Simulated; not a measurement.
# Tl2SiF6: a trial structure relaxed, part 2 of 2

Where does Tl2SiF6 go from the start given, structure listed in a database for this formula (Fm-3m, No. 225)?

DFT PBE, scalar-relativistic, plane waves, PAW.

**4. A further run, with the input changed**

Input file input.yaml:

```yaml
crystal:
  lattice:
    - [0.0, 4.3432288443, 4.3432288443]
    - [4.3432288443, 0.0, 4.3432288443]
    - [4.3432288443, 4.3432288443, 0.0]
  atoms:
    - { symbol: Tl, position: [0.25, 0.25, 0.25] }
    - { symbol: Tl, position: [0.75, 0.75, 0.75] }
    - { symbol: Si, position: [0.0, 0.0, 0.0] }
    - { symbol: F, position: [0.8019736776, 0.8019736776, 0.1980263224] }
    - { symbol: F, position: [0.8019736776, 0.1980263224, 0.8019736776] }
    - { symbol: F, position: [0.1980263224, 0.8019736776, 0.1980263224] }
    - { symbol: F, position: [0.1980263224, 0.1980263224, 0.8019736776] }
    - { symbol: F, position: [0.1980263224, 0.8019736776, 0.8019736776] }
    - { symbol: F, position: [0.8019736776, 0.1980263224, 0.1980263224] }
basis:
  ecutwfc: 420
kpoints:
  mp_grid: { grid: [6, 6, 6] }
hamiltonian:
  xc: pbe
scf:
  occupations: { method: gaussian, width: 0.02 }
output:
  forces: true
  eigenvalues: true
  stress: true
total_charge: -1
```

On the command line:

```sh
$ dft run input.yaml --threads 1 --pin off --max-ram 2560MiB --backend cpu --events-out ev --progress --plain --runs-dir out
```

What it wrote (excerpt; [...] marks lines left out):

```text
Warning: RAYON_NUM_THREADS=1 ignored (pool sized by the plan → 1); use --threads N
[...]
Pseudopotentials: kind: paw
Pseudopotential: Tl, paw, valence charge 13, recommended cutoff 420 eV (normal), Tl.paw
Pseudopotential: Si, paw, valence charge 4, recommended cutoff 420 eV (normal), Si.paw
Pseudopotential: F, paw, valence charge 7, recommended cutoff 420 eV (normal), F.paw
Functional definition: PBE
[...]
Crystal: 9 atoms, lattice volume = 163.858 Å³
Basis set: ecut = 420 eV, 3143 PW (Γ), exchange–correlation on 90×90×90 points (8 copies of the dense FFT grid, shifted against one another)
Bands: 46, of which v1, the nominal top of the filled ones, is band 37 counted from 1 (36 counted from 0)
Symmetry: 48 space group operations
Space group: Fm-3m (ITA 225), of the structure as read, at distance tolerance 5.5e-5 Å
k-points: 16 of 216
[...]
SCF converged after 9 iterations
Free energy (F): -28374.509233 eV
[...]
E sigma→0 (E₀):  -28374.508642 eV
Entropy (-TS):   -0.001182 eV (-0.131 meV/atom)
Fermi energy:    7.202856 eV
[...]
--- Forces (eV/Å), atoms counted from 1 ---
  atom   1  Tl    -0.00000000     0.00000000     0.00000000
  atom   2  Tl     0.00000000     0.00000000    -0.00000000
  atom   3  Si     0.00000000    -0.00000000    -0.00000000
  atom   4  F     -0.00000000     0.00000000     0.10310641
  atom   5  F     -0.00000000     0.10310641    -0.00000000
  atom   6  F      0.00000000    -0.10310641     0.00000000
  atom   7  F     -0.00000000     0.00000000    -0.10310641
  atom   8  F      0.10310641     0.00000000    -0.00000000
[...]
--- Stress (GPa, compression-positive) ---
        0.704254       0.000000      -0.000000
        0.000000       0.704254      -0.000000
        0.000000       0.000000       0.704254
  P = ⅓ Tr σ = 0.7043 GPa (7.043 kbar)
--- Band table (eV; the first three rows and the last of 16) ---
[...]
```

It took 11 s on 1 thread of Arm Neoverse V1, shared host; peak memory 0.44 GiB.

**5. Checking the result**

The run converged and reported no error. Convergence says nothing about whether the input makes sense.

Look at the input: total_charge is -1. The net charge is not the one intended, so the run treats another number of electrons.

To undo it: delete total_charge (the default then holds).

| run | ending | energy change | pressure (GPa) | gap (eV) | force (eV/Å) | cycles | time |
| --- | --- | --- | --- | --- | --- | --- | --- |
| step 3 | converged | - | 0.0 | 5.00 | 0.00 | - | 91 s |
| altered | converged | not comparable | 0.7 | 0.00 | 0.10 | 9 | 11 s |

A change of charge puts the total energy on another scale; the pressure goes from 0.0 to 0.7 GPa, the Fermi level moves into a band, so no gap parts filled from empty levels (it was 5.00 eV) and the largest force goes from 0.00 to 0.10 eV/Å. A charged periodic cell is neutralised by a uniform background, so its energy and pressure also depend on the cell's size.

**6. Relaxation repeated from the new cell**

Input file input.yaml:

```yaml
crystal:
  lattice:
    - [0.0, 4.3432288443, 4.3432288443]
    - [4.3432288443, 0.0, 4.3432288443]
    - [4.3432288443, 4.3432288443, 0.0]
  atoms:
    - { symbol: Tl, position: [0.25, 0.25, 0.25] }
    - { symbol: Tl, position: [0.75, 0.75, 0.75] }
    - { symbol: Si, position: [0.0, 0.0, 0.0] }
    - { symbol: F, position: [0.8019736776, 0.8019736776, 0.1980263224] }
    - { symbol: F, position: [0.8019736776, 0.1980263224, 0.8019736776] }
    - { symbol: F, position: [0.1980263224, 0.8019736776, 0.1980263224] }
    - { symbol: F, position: [0.1980263224, 0.1980263224, 0.8019736776] }
    - { symbol: F, position: [0.1980263224, 0.8019736776, 0.8019736776] }
    - { symbol: F, position: [0.8019736776, 0.1980263224, 0.1980263224] }
basis:
  ecutwfc: 420
kpoints:
  mp_grid: { grid: [6, 6, 6] }
hamiltonian:
  xc: pbe
scf:
  occupations: { method: gaussian, width: 0.02 }
output:
  forces: true
  stress: true
  eigenvalues: true
  write_density: true
  write_potential: true
  elf: true
  volumetric_format: npy
relax:
  adjacent_minimum: "off"
  f_tol: 0.01
  max_steps: 80
  cell: { stress_tol: 0.05 }
```

On the command line:

```sh
$ dft run input.yaml --threads 1 --pin off --max-ram 2560MiB --backend cpu --events-out ev --progress --plain --runs-dir out
```

What it wrote (excerpt; [...] marks lines left out):

```text
Warning: RAYON_NUM_THREADS=1 ignored (pool sized by the plan → 1); use --threads N
[...]
[... 5 set-up lines as earlier in the session ...]
[...]
Crystal: 9 atoms, lattice volume = 163.858 Å³
Basis set: ecut = 420 eV, 3143 PW (Γ), exchange–correlation on 90×90×90 points (8 copies of the dense FFT grid, shifted against one another)
Bands: 45, of which v1, the nominal top of the filled ones, is band 36 counted from 1 (35 counted from 0)
[... 2 set-up lines as earlier in the session ...]
k-points: 16 of 216
[...]
  F+E_penalty+E_count = -28381.51855580 eV   max|allowed force component| = 3.263e-4 eV/Å   (the final SCF, on the basis selected at the relaxed cell)
  cell:  # Å, volume = 163.8582 Å³
    - [0.0, 4.3432288443, 4.3432288443]
    - [4.3432288443, 0.0, 4.3432288443]
    - [4.3432288443, 4.3432288443, 0.0]
  atoms:
    - { symbol: Tl, position: [0.24999999999999997, 0.24999999999999997, 0.24999999999999997] }
    - { symbol: Tl, position: [0.7499999999999999, 0.7499999999999999, 0.7499999999999999] }
    - { symbol: Si, position: [0.0, 0.0, 0.0] }
    - { symbol: F, position: [0.8019736776, 0.8019736776, 0.19802632239999995] }
    - { symbol: F, position: [0.8019736776, 0.19802632239999995, 0.8019736775999999] }
    - { symbol: F, position: [0.19802632239999995, 0.8019736776, 0.19802632239999995] }
    - { symbol: F, position: [0.19802632239999998, 0.19802632239999998, 0.8019736776] }
    - { symbol: F, position: [0.19802632239999995, 0.8019736776, 0.8019736775999999] }
    - { symbol: F, position: [0.8019736776, 0.19802632239999995, 0.19802632239999995] }
```

It took 19 s on 1 thread of Arm Neoverse V1, shared host; peak memory 0.43 GiB.

Relaxation path:

| step | E - E(step 1) (eV/cell) | largest force component (eV/Å) | pressure (GPa) | volume (Å³) |
| --- | --- | --- | --- | --- |
| 1 | 0.0000 | 0.0004 | 0.01 | 163.86 |
| 2 | 0.0000 | 0.0003 | 0.01 | 163.86 |

Step 1 is the start. Step 2 repeats the geometry before it on a plane-wave basis chosen anew for that cell, so its energy need not be comparable with the rows above.

Lengths and angles in the start's conventional setting:

|  | before | after | change |
| --- | --- | --- | --- |
| a (Å) | 8.686 | 8.686 | 0.0 % |
| b (Å) | 8.686 | 8.686 | 0.0 % |
| c (Å) | 8.686 | 8.686 | 0.0 % |
| volume (Å³/atom) | 18.21 | 18.21 | 0.0 % |
| shortest distance (Å) | 1.720 | 1.720 | 0.0 % |
| space group (0.01 Å) | Fm-3m | Fm-3m | same |

The run keeps the 48 symmetry operations of the start, so it could not have lowered the symmetry.

The maps below are laid out on this run's own conventional cell (a, b, c = 8.686, 8.686, 8.686 Å).

Density in a lattice plane of the grid's cell (edges 8.69 and 8.69 Å, at 0.000 of the third edge), which holds Si and F.

Ten even steps from '0' (0.00 e/Å³) to '9' (13.56 e/Å³):
```
000023100000000000132000
000000000000000000000000
420000000000000000000002
950000000000000000000005
310000000001310000000001
000000000005950000000000
000000000002420000000000
000000000000000000000000
000000132000000023100000
000000396100000169300000
000000132000000023100000
000000000000000000000000
000000000002420000000000
000000000005950000000000
310000000001310000000001
950000000000000000000005
420000000000000000000002
000000000000000000000000
000023100000000000132000
000169300000000000396100
```
Columns run along the first of these edges and rows up along the second, over one cell in 24 and 20 even steps from the bottom left corner. Atoms in the plane (fractional): Si at (0.00, 0.00), Si at (0.50, 0.50), F at (0.00, 0.80), F at (0.50, 0.30), F at (0.00, 0.20), F at (0.50, 0.70), F at (0.30, 0.50), F at (0.80, 0.00), F at (0.20, 0.00), F at (0.70, 0.50).

ELF in the same plane.

Ten even steps from ' ' (0.00) to '@' (0.82):
```
::..==%%@@@@@@##--              --##@@@@@@%%==..
@@##::::++####--                  --####++::::##
%%@@**..  ....        ..::..        ....  ..**@@
++@@@@==          ..==######==..          ==@@@@
@@@@%%--          --%%@@@@@@%%--          --%%@@
####==..          ==@@@@++@@@@==          ..==##
::..        ....  ..**@@%%@@**..  ....        ..
          --####++::::##@@##::::++####--        
        --##@@@@@@%%==..::..==%%@@@@@@##--      
        ==%%@@++##@@##..++..##@@##++@@%%==      
        --##@@@@@@%%==..::..==%%@@@@@@##--      
          --####++::::##@@##::::++####--        
::..        ....  ..**@@%%@@**..  ....        ..
####==..          ==@@@@++@@@@==          ..==##
@@@@%%--          --%%@@@@@@%%--          --%%@@
++@@@@==          ..==######==..          ==@@@@
%%@@**..  ....        ..::..        ....  ..**@@
@@##::::++####--                  --####++::::##
::..==%%@@@@@@##--              --##@@@@@@%%==..
++..##@@##++@@%%==              ==%%@@++##@@##..
```
Columns run along the first of these edges and rows up along the second, over one cell in 24 and 20 even steps from the bottom left corner. Atoms in the plane (fractional): Si at (0.00, 0.00), Si at (0.50, 0.50), F at (0.00, 0.80), F at (0.50, 0.30), F at (0.00, 0.20), F at (0.50, 0.70), F at (0.30, 0.50), F at (0.80, 0.00), F at (0.20, 0.00), F at (0.70, 0.50).

Both are smooth fields of the valence electrons: close to the nuclei they are not physical.

Outside the cores ELF peaks at 0.83 in the shell around F, 0.6 Å from F; 0.81 on the F–Si line, 0.7 Å from F.

**7. Results**

What follows sums up all 2 parts. Changes of volume or cell count from the first structure of part 1.

Formation energies count from the elements, computed with the same settings in runs not shown here.

| quantity | value |
| --- | --- |
| cell (conventional) | a = 8.686 Å, b = 8.686 Å, c = 8.686 Å, α = 90.00°, β = 90.00°, γ = 90.00° |
| space group | Fm-3m (No. 225) |
| volume | 18.21 Å³/atom |
| gap on the mesh | 5.00 eV |
| formation energy from the elements | -2.649 eV/atom |

**Reading.** The space group stayed Fm-3m, and from the first guess the volume went from 16.41 to 18.21 Å³/atom. With -2.65 eV/atom it lies under the elements, which doesn't yet make it stable against other compounds of them. Spin-orbit coupling is left out, which matters for the bands of Tl.

These are semilocal Kohn-Sham gaps, which aren't the measured quantity. Such gaps usually fall short of the measured ones; spin-orbit coupling, left out here, narrows gaps with Tl, so the two errors partly cancel.
